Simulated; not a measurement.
# Li: further runs on a relaxed guess, part 2 of 3

Aim: for this structure of Li, compute bands, density of states and charges, tighten the relaxation and test it by its phonons.

DFT PBE, scalar-relativistic, plane waves, PAW. Earlier steps stand in the parts before.

### Step 4. Relaxing to 0.001 eV/Å, on the response runs' mesh and smearing

Contents of input.yaml:

```yaml
crystal:
  lattice:
    - [1.5263663478, -2.6362132722, 0.014525183]
    - [1.5263663478, 2.6362132722, 0.014525183]
    - [-0.0228404612, 0.0, 5.0275345696]
  atoms:
    - { symbol: Li, position: [0.3328150937, 0.6671849063, 0.25] }
    - { symbol: Li, position: [0.6671849063, 0.3328150937, 0.75] }
basis:
  ecutwfc: 420
kpoints:
  mp_grid: { grid: [20, 20, 12] }
hamiltonian:
  xc: pbe
scf:
  occupations: { method: fermi_dirac, width: 0.15 }
output:
  forces: true
  stress: true
  eigenvalues: true
  write_density: true
  write_potential: true
  elf: true
  volumetric_format: npy
relax:
  adjacent_minimum: "off"
  f_tol: 0.001
  max_steps: 60
  cell: { stress_tol: 0.01 }
```

On the command line:

```sh
dft run input.yaml --threads 1 --pin off --max-ram 2560MiB --backend cpu --events-out ev --progress --plain --runs-dir out
```

Standard output:

```text
Warning: RAYON_NUM_THREADS=1 ignored (pool sized by the plan → 1); use --threads N
Engine: dft, aarch64-unknown-linux-gnu
Pseudopotentials: kind: paw
Pseudopotential: Li, paw, valence charge 3, recommended cutoff 420 eV (normal), Li.paw
Functional definition: PBE
  parameter kappa = 0.804
  parameter beta = 0.06672455060314922
  exchange = pbe_x(kappa = kappa, mu = beta*pi^2/3)
  correlation = pbe_c(beta = beta)
Crystal: 2 atoms, lattice volume = 40.462 Å³
Basis set: ecut = 420 eV, 785 PW (Γ), exchange–correlation on 48×48×72 points (8 copies of the dense FFT grid, shifted against one another)
Bands: 7, of which v1, the nominal top of the filled ones, is band 3 counted from 1 (2 counted from 0)
Symmetry: 4 space group operations
Space group: C2/c (ITA 15), of the structure as read, at distance tolerance 3.4e-5 Å
k-points: 1272 of 4800
Non-local potential: Li, projectors of the file, l = 0: 3, l = 1: 2, l = 2: 1
PAW form: soft (Blöchl's): semilocal exchange-correlation on the pseudo side does not see the compensation charge
PAW one-centre angular grid: Li, 110 points (default); XC on 64 Gauss nodes
Initial density: superposition of atomic densities (neutral atoms: chi_scale 0, normalization atom), corrected by the library's trained network
Initial wavefunctions: pseudopotential atomic-orbital guess
Functional: x = pbe(κ = 0.804, μ = 0.2195149727645171), c = pbe(β = 0.06672455060314922)
SCF iter   1: F=—  HF=-409.411585 eV  |F-HF|=—  |Δ(HF+E_count)|=         —  Δρ=1.75e-4  dr2=1.16e-5  ethr=1.77e-3  ⟨swp⟩=4.0  Hψ=61319  notcnv=0
preconditioner: auto → none  [metal: Δε(μ)=0.002 eV  Ē_g=6.394 eV  σ=0.150 eV  W_gap=0.00  n_scr=2 (ndim 8)  ℏωp=8.3 eV  f_vac=0.000  D(μ)=0.94/eV (n_scr^D=2)  sad-step TF]
SCF iter   2: F=—  HF=-409.411530 eV  |F-HF|=—  |Δ(HF+E_count)|=   5.44e-5  Δρ=1.16e-4  dr2=5.63e-6  ethr=1.94e-7  ⟨swp⟩=2.4  Hψ=22606  notcnv=0
SCF iter   3: F=—  HF=-409.411532 eV  |F-HF|=—  |Δ(HF+E_count)|=   1.52e-6  Δρ=1.74e-5  dr2=5.02e-8  ethr=9.39e-8  ⟨swp⟩=1.8  Hψ=10312  notcnv=0
iter 4 did not close the SCF: its close was put off for the readings that it lacked (scf_convergence_deferred on its scf_iter line)
SCF iter   4: F=-409.411532 eV  HF=-409.411532 eV  |F-HF|=1.45e-8  |Δ(HF+E_count)|=   1.29e-7  Δρ=5.11e-6  dr2=5.54e-9  ethr=8.37e-10  ⟨swp⟩=2.1  Hψ=11968  notcnv=0
iter 5 did not close the SCF: its close was put off for the readings that it lacked (scf_convergence_deferred on its scf_iter line)
SCF iter   5: F=-409.411532 eV  HF=-409.411532 eV  |F-HF|=3.96e-11  |Δ(HF+E_count)|=   1.36e-8  Δρ=3.55e-7  dr2=1.50e-11  ethr=9.24e-11  ⟨swp⟩=2.2  Hψ=12842  notcnv=0
SCF iter   6: F=-409.411532 eV  HF=-409.411532 eV  |F-HF|=3.41e-13  |Δ(HF+E_count)|=  3.32e-11  Δρ=4.50e-8  dr2=2.62e-13  ethr=1.00e-12  ⟨swp⟩=2.8  Hψ=30169  notcnv=0
SCF 1 converged in 6 iterations: F = -409.411532 eV  dr2 = 2.62e-13
relax step   1: F+E_penalty+E_count = -409.41153178 eV  Δ(F+E_penalty+E_count) = +0.000e0 eV  max|allowed force component| = 2.201e-4 eV/Å  Δτ_max = 0.0000 Å  P = +0.036 GPa  Ω = 40.462 Å³  (6 SCF iters, dr2 threshold 1.00e-7 eV, accepted)
Crystal: 2 atoms, lattice volume = 40.518 Å³
Initial density: handed on by an earlier stage of this run
Initial wavefunctions: those handed on with the density
iter 1 solved again at ethr=5.20e-9 eV; its pass at ethr=3.10e-3 eV (dr2=3.12e-7 eV) is discarded
SCF iter   1: F=—  HF=-409.411603 eV  |F-HF|=—  |Δ(HF+E_count)|=         —  Δρ=2.07e-5  dr2=2.42e-7  ethr=5.20e-9  ⟨swp⟩=2.0  Hψ=78856  notcnv=0
preconditioner: auto → none  [metal: Δε(μ)=0.002 eV  Ē_g=6.388 eV  σ=0.150 eV  W_gap=0.00  n_scr=2 (ndim 8)  ℏωp=8.2 eV  f_vac=0.000  D(μ)=0.94/eV (n_scr^D=2)]
SCF iter   2: F=—  HF=-409.411600 eV  |F-HF|=—  |Δ(HF+E_count)|=   3.29e-6  Δρ=1.13e-5  dr2=7.25e-8  ethr=4.03e-9  ⟨swp⟩=2.1  Hψ=11256  notcnv=0
SCF iter   3: F=-409.411600 eV  HF=-409.411600 eV  |F-HF|=1.05e-10  |Δ(HF+E_count)|=   7.35e-9  Δρ=5.84e-7  dr2=1.23e-10  ethr=4.50e-10  ⟨swp⟩=5.3  Hψ=30839  notcnv=0
SCF 2 converged in 3 iterations: F = -409.411600 eV  dr2 = 1.23e-10
relax step   2: F+E_penalty+E_count = -409.41159983 eV  Δ(F+E_penalty+E_count) = -6.805e-5 eV  max|allowed force component| = 6.049e-5 eV/Å  Δτ_max = 0.0002 Å  P = +0.017 GPa  Ω = 40.518 Å³  energy of the carried Pulay correction = -4.005e-7 eV  (3 SCF iters, dr2 threshold 2.70e-8 eV, accepted)
Crystal: 2 atoms, lattice volume = 40.580 Å³
iter 1 solved again at ethr=1.44e-8 eV; its pass at ethr=3.10e-3 eV (dr2=8.63e-7 eV) is discarded
SCF iter   1: F=—  HF=-409.411647 eV  |F-HF|=—  |Δ(HF+E_count)|=         —  Δρ=3.43e-5  dr2=6.50e-7  ethr=1.44e-8  ⟨swp⟩=2.0  Hψ=79109  notcnv=0
preconditioner: auto → none  [metal: Δε(μ)=0.002 eV  Ē_g=6.380 eV  σ=0.150 eV  W_gap=0.00  n_scr=2 (ndim 8)  ℏωp=8.2 eV  f_vac=0.000  D(μ)=0.94/eV (n_scr^D=2)]
SCF iter   2: F=—  HF=-409.411645 eV  |F-HF|=—  |Δ(HF+E_count)|=   2.01e-6  Δρ=1.85e-5  dr2=1.90e-7  ethr=1.08e-8  ⟨swp⟩=1.7  Hψ=10091  notcnv=0
SCF iter   3: F=-409.411645 eV  HF=-409.411645 eV  |F-HF|=7.42e-11  |Δ(HF+E_count)|=   4.81e-8  Δρ=6.27e-7  dr2=1.28e-10  ethr=1.49e-10  ⟨swp⟩=4.6  Hψ=35936  notcnv=0
SCF 3 converged in 3 iterations: F = -409.411645 eV  dr2 = 1.28e-10
relax step   3: F+E_penalty+E_count = -409.41164473 eV  Δ(F+E_penalty+E_count) = -4.490e-5 eV  max|allowed force component| = 3.613e-5 eV/Å  Δτ_max = 0.0013 Å  P = -0.003 GPa  Ω = 40.580 Å³  energy of the carried Pulay correction = -8.643e-7 eV  (3 SCF iters, dr2 threshold 8.96e-9 eV, accepted)
Crystal: 2 atoms, lattice volume = 40.575 Å³
iter 1 solved again at ethr=1.44e-10 eV; its pass at ethr=3.10e-3 eV (dr2=8.62e-9 eV) is discarded
SCF iter   1: F=—  HF=-409.411649 eV  |F-HF|=—  |Δ(HF+E_count)|=         —  Δρ=3.40e-6  dr2=5.72e-9  ethr=1.44e-10  ⟨swp⟩=2.0  Hψ=78939  notcnv=0
preconditioner: auto → none  [metal: Δε(μ)=0.001 eV  Ē_g=6.380 eV  σ=0.150 eV  W_gap=0.00  n_scr=2 (ndim 8)  ℏωp=8.2 eV  f_vac=0.000  D(μ)=0.94/eV (n_scr^D=2)]
SCF iter   2: F=—  HF=-409.411647 eV  |F-HF|=—  |Δ(HF+E_count)|=   2.03e-6  Δρ=1.86e-6  dr2=1.87e-9  ethr=9.53e-11  ⟨swp⟩=2.0  Hψ=13588  notcnv=0
SCF iter   3: F=-409.411647 eV  HF=-409.411647 eV  |F-HF|=8.37e-11  |Δ(HF+E_count)|=  4.88e-10  Δρ=3.45e-7  dr2=3.01e-11  ethr=1.41e-11  ⟨swp⟩=4.8  Hψ=27887  notcnv=0
SCF 4 converged in 3 iterations: F = -409.411647 eV  dr2 = 3.01e-11
relax step   4: F+E_penalty+E_count = -409.41164653 eV  Δ(F+E_penalty+E_count) = -1.796e-6 eV  max|allowed force component| = 1.557e-4 eV/Å  Δτ_max = 0.0001 Å  P = -0.002 GPa  Ω = 40.575 Å³  energy of the carried Pulay correction = -8.344e-7 eV  (3 SCF iters, dr2 threshold 8.48e-10 eV, accepted)
Crystal: 2 atoms, lattice volume = 40.570 Å³
iter 1 solved again at ethr=7.65e-10 eV; its pass at ethr=3.10e-3 eV (dr2=4.59e-8 eV) is discarded
SCF iter   1: F=—  HF=-409.411651 eV  |F-HF|=—  |Δ(HF+E_count)|=         —  Δρ=8.64e-6  dr2=3.17e-8  ethr=7.65e-10  ⟨swp⟩=2.0  Hψ=78935  notcnv=0
preconditioner: auto → none  [metal: Δε(μ)=0.000 eV  Ē_g=6.381 eV  σ=0.150 eV  W_gap=0.00  n_scr=2 (ndim 8)  ℏωp=8.2 eV  f_vac=0.000  D(μ)=0.94/eV (n_scr^D=2)]
SCF iter   2: F=—  HF=-409.411649 eV  |F-HF|=—  |Δ(HF+E_count)|=   2.09e-6  Δρ=4.21e-6  dr2=7.84e-9  ethr=5.29e-10  ⟨swp⟩=2.0  Hψ=13220  notcnv=0
SCF iter   3: F=-409.411649 eV  HF=-409.411649 eV  |F-HF|=8.74e-11  |Δ(HF+E_count)|=   3.52e-9  Δρ=4.04e-7  dr2=5.41e-11  ethr=6.16e-12  ⟨swp⟩=3.3  Hψ=32310  notcnv=0
SCF 5 converged in 3 iterations: F = -409.411649 eV  dr2 = 5.41e-11
relax step   5: F+E_penalty+E_count = -409.41164901 eV  Δ(F+E_penalty+E_count) = -2.488e-6 eV  max|allowed force component| = 8.991e-5 eV/Å  Δτ_max = 0.0009 Å  P = -0.000 GPa  Ω = 40.570 Å³  energy of the carried Pulay correction = -8.044e-7 eV  (3 SCF iters, dr2 threshold 3.70e-10 eV, accepted)
Crystal: 2 atoms, lattice volume = 40.569 Å³
iter 1 solved again at ethr=3.92e-10 eV; its pass at ethr=3.10e-3 eV (dr2=2.35e-8 eV) is discarded
SCF iter   1: F=—  HF=-409.411651 eV  |F-HF|=—  |Δ(HF+E_count)|=         —  Δρ=6.44e-6  dr2=1.73e-8  ethr=3.92e-10  ⟨swp⟩=2.1  Hψ=79028  notcnv=0
preconditioner: auto → none  [metal: Δε(μ)=0.000 eV  Ē_g=6.380 eV  σ=0.150 eV  W_gap=0.00  n_scr=2 (ndim 8)  ℏωp=8.2 eV  f_vac=0.000  D(μ)=0.94/eV (n_scr^D=2)]
SCF iter   2: F=—  HF=-409.411649 eV  |F-HF|=—  |Δ(HF+E_count)|=   2.11e-6  Δρ=3.10e-6  dr2=4.27e-9  ethr=2.88e-10  ⟨swp⟩=2.0  Hψ=13528  notcnv=0
SCF iter   3: F=—  HF=-409.411649 eV  |F-HF|=—  |Δ(HF+E_count)|=   1.67e-9  Δρ=3.42e-7  dr2=3.42e-11  ethr=7.12e-11  ⟨swp⟩=1.8  Hψ=10275  notcnv=0
SCF iter   4: F=—  HF=-409.411649 eV  |F-HF|=—  |Δ(HF+E_count)|=  5.73e-11  Δρ=1.41e-7  dr2=5.57e-12  ethr=5.71e-13 (applied; sched 1.00e-12)  ⟨swp⟩=1.9  Hψ=10352  notcnv=0
SCF iter   5: F=-409.411649 eV  HF=-409.411649 eV  |F-HF|=1.71e-13  |Δ(HF+E_count)|=  1.27e-11  Δρ=1.78e-8  dr2=9.05e-14  ethr=1.00e-12  ⟨swp⟩=2.9  Hψ=29783  notcnv=0
SCF 6 converged in 5 iterations: F = -409.411649 eV  dr2 = 9.05e-14
relax step   6: F+E_penalty+E_count = -409.41164938 eV  Δ(F+E_penalty+E_count) = -3.691e-7 eV  max|allowed force component| = 4.976e-5 eV/Å  Δτ_max = 0.0008 Å  P = +0.000 GPa  Ω = 40.569 Å³  energy of the carried Pulay correction = -8.002e-7 eV  (5 SCF iters, accepted)
Initial wavefunctions: pseudopotential atomic-orbital guess (no wavefunctions were taken with the density)
iter 1 solved again at ethr=1.01e-10 eV; its pass at ethr=3.10e-3 eV (dr2=6.07e-9 eV) is discarded
SCF iter   1: F=—  HF=-409.411652 eV  |F-HF|=—  |Δ(HF+E_count)|=         —  Δρ=1.56e-5  dr2=2.19e-9  ethr=1.01e-10  ⟨swp⟩=3.1  Hψ=91357  notcnv=0
SCF iter   2: F=—  HF=-409.411650 eV  |F-HF|=—  |Δ(HF+E_count)|=   1.77e-6  Δρ=7.77e-6  dr2=5.41e-10  ethr=3.65e-11  ⟨swp⟩=2.0  Hψ=13587  notcnv=0
SCF iter   3: F=—  HF=-409.411650 eV  |F-HF|=—  |Δ(HF+E_count)|=   1.14e-7  Δρ=9.75e-7  dr2=1.17e-11  ethr=9.01e-12  ⟨swp⟩=2.8  Hψ=13470  notcnv=0
SCF iter   4: F=—  HF=-409.411650 eV  |F-HF|=—  |Δ(HF+E_count)|=   1.81e-9  Δρ=8.53e-8  dr2=2.08e-12  ethr=1.95e-13 (applied; sched 1.00e-12)  ⟨swp⟩=2.8  Hψ=13579  notcnv=0
SCF iter   5: F=-409.411650 eV  HF=-409.411650 eV  |F-HF|=5.12e-13  |Δ(HF+E_count)|=  4.60e-12  Δρ=2.66e-8  dr2=2.25e-13  ethr=1.00e-12  ⟨swp⟩=3.9  Hψ=24166  notcnv=0
SCF 7 converged in 5 iterations: F = -409.411650 eV  dr2 = 2.25e-13
relax step   7: F+E_penalty+E_count = -409.41165014 eV  Δ(F+E_penalty+E_count) = -7.547e-7 eV  max|allowed force component| = 4.949e-5 eV/Å  Δτ_max = 0.0000 Å  P = +0.000 GPa  Ω = 40.569 Å³  stress off target by 1.34e-3 GPa  SCF on the basis re-selected at this cell (its energy is not comparable with the rows above)  (5 SCF iters)
basis re-selected at this cell: Δ(F+E_penalty+E_count) = -7.547e-7 eV, ΔP = -0.000 GPa vs the last step (what re-selecting the basis moved, of the pressure what is left beyond the Pulay correction that the steps carried, after the strain that the cell walked since its last selection, with what the two solves' SCF thresholds leave and, on support functions, any second-order correction that the steps lacked; it is no measure of the basis error at this ecutwfc). This SCF's stress stands 1.34e-3 GPa from its target on what of the cell is left free (relax.cell.stress_tol is 1.00e-2 GPa) and its largest allowed force component is 4.95e-5 eV/Å (relax.f_tol is 1.00e-3 eV/Å): within both
SCF converged after 5 iterations
Free energy (F): -409.411650 eV
Harris-Foulkes:  -409.411650 eV  (|F-HF|=5.12e-13)
Internal energy: -409.342708 eV  (E = F + TS)
E sigma→0 (E₀):  -409.377179 eV
Entropy (-TS):   -0.068942 eV (-34.471 meV/atom)
Fermi energy:    1.009393 eV
--- Per-component energies (eV) ---
  E_band       = -182.621452
  E_kinetic    = 42.437945
  E_local      = -264.399603  (includes V_loc(G=0)·N_el)
  E_nonlocal   = -66.492233
  E_hartree    = 78.513442
  E_xc         = -20.134726
  E_vxc        = -25.918578  (∫ρ·V_xc dr)
  E_paw        = -42.023086  (= ΣΔE_a)
  E_vpaw       = -25.275882  (= ΣTr[D̂ρ^β])
  E_aug_tail   = 0.000017  (compensation charges beyond the density's cutoff)
  E_ewald      = -137.244463
  E_smearing   = -0.068942  (= −TS)
  E_closure    = 0.000000  (closes the sum)
  Σ components = -409.411650   (vs F -409.411650, Δ=0.00e0)
--- Forces (eV/Å), atoms counted from 1 ---
  atom   1  Li     0.00000000     0.00004949     0.00000000
  atom   2  Li     0.00000000    -0.00004949     0.00000000
  max |Σ_I F_I| component: 0.00e0 eV/Å
--- Stress (GPa, compression-positive) ---
       -0.001260       0.000000       0.000387
        0.000000       0.001019       0.000000
        0.000387       0.000000       0.000591
  P = ⅓ Tr σ = 0.0001 GPa (0.001 kbar)
--- Band table (eV; the first three rows and the last of 1272) ---
  k-point 0: bands = ["-45.4957", "-45.4779", "-2.5520", "0.9885", "3.8991", "13.5058", "13.5084"]
  k-point 1: bands = ["-45.4954", "-45.4782", "-2.5211", "0.8051", "4.1566", "13.5360", "13.5386"]
  k-point 2: bands = ["-45.4945", "-45.4791", "-2.4282", "0.3827", "4.8008", "13.6254", "13.6280"]
  k-point 1271: bands = ["-45.4748", "-45.4748", "1.7068", "1.7068", "4.5108", "4.5108", "10.8534"]
--- Relaxed structure (6 steps of the walk, 6 accepted, 1 SCFs on fresh bases) ---
  F+E_penalty+E_count = -409.41165014 eV   max|allowed force component| = 4.949e-5 eV/Å   (the final SCF, on the basis selected at the relaxed cell)
  cell:  # Å, volume = 40.5691 Å³
    - [1.5290069828467865, -2.6479616469147143, 0.010673537740125416]
    - [1.5290069828467865, 2.6479616469147143, 0.010673537740125413]
    - [-0.03539802049280651, -3.931127540818063e-18, 5.009830345072026]
  atoms:
    - { symbol: Li, position: [0.3333221420875937, 0.6666778579124061, 0.24999999999999994] }
    - { symbol: Li, position: [0.6666778579124063, 0.3333221420875938, 0.7499999999999999] }
```

Wall time 1.9 min (1 thread of Arm Neoverse V2, shared host); peak memory 0.75 GiB.

Relaxation path:

```
step  E - E(step 1) (eV/cell)  largest force component (eV/Å)  pressure (GPa)  volume (Å³)
   1                   0.0000                          0.0002            0.04        40.46
   2                  -0.0001                          0.0001            0.02        40.52
   3                  -0.0001                          0.0000            0.00        40.58
   4                  -0.0001                          0.0002            0.00        40.57
   5                  -0.0001                          0.0001            0.00        40.57
   6                  -0.0001                          0.0001            0.00        40.57
   7                  -0.0001                          0.0000            0.00        40.57
```

Step 1 is the start. Step 7 repeats the geometry before it on a plane-wave basis chosen anew for that cell, so its energy need not be comparable with the rows above.

Lengths and angles in the start's conventional setting:

|  | before | after | change |
| --- | --- | --- | --- |
| a (Å) | 3.053 | 3.058 | +0.2 % |
| b (Å) | 5.272 | 5.296 | +0.4 % |
| c (Å) | 5.028 | 5.010 | -0.4 % |
| β (°) | 90.28 | 90.00 | -0.3 % |
| volume (Å³/atom) | 20.23 | 20.28 | +0.3 % |
| shortest distance (Å) | 3.046 | 3.058 | +0.4 % |
| space group (0.01 Å) | C2/c | P6_3/mmc | changed |

Density in a lattice plane of the grid's cell (edges 3.06 and 5.01 Å, at 0.333 of the third edge), which holds Li.

Ten even steps from ' ' (0.05 e/Å³) to '@' (7.53 e/Å³):
```
                            
                            
                  ..        
                --**++::    
              ..++@@%%--    
                --**++::    
                  ..        
                            
                            
                            
                            
                            
                            
                            
                            
                            
                            
                            
                            
                            
```
Columns run along the first of these edges and rows up along the second, over one cell in 14 and 20 even steps from the bottom left corner. Atoms in the plane (fractional): Li at (0.67, 0.75).

ELF in the same plane.

Ten even steps from '0' (0.02) to '9' (0.99):
```
56665532100124
45665310000001
24553100254100
13552002899610
03542005999820
13552002899610
24553100254100
45665310000001
56665532100124
66666554444455
55555555555555
43223455666655
21001245566553
10000134565542
00000124555542
10000134565542
21001245566553
43223455666655
55555555555555
66666554444455
```
Columns run along the first of these edges and rows up along the second, over one cell in 14 and 20 even steps from the bottom left corner. Atoms in the plane (fractional): Li at (0.67, 0.75).

Both are smooth fields of the valence electrons: close to the nuclei they are not physical.

The highest ELF values outside the cores: 0.70 between the atoms, 2.2 Å from Li; 0.62 beside Li, off the lines to its neighbours, 1.6 Å from Li.

(Continued in part 3 of 3.)
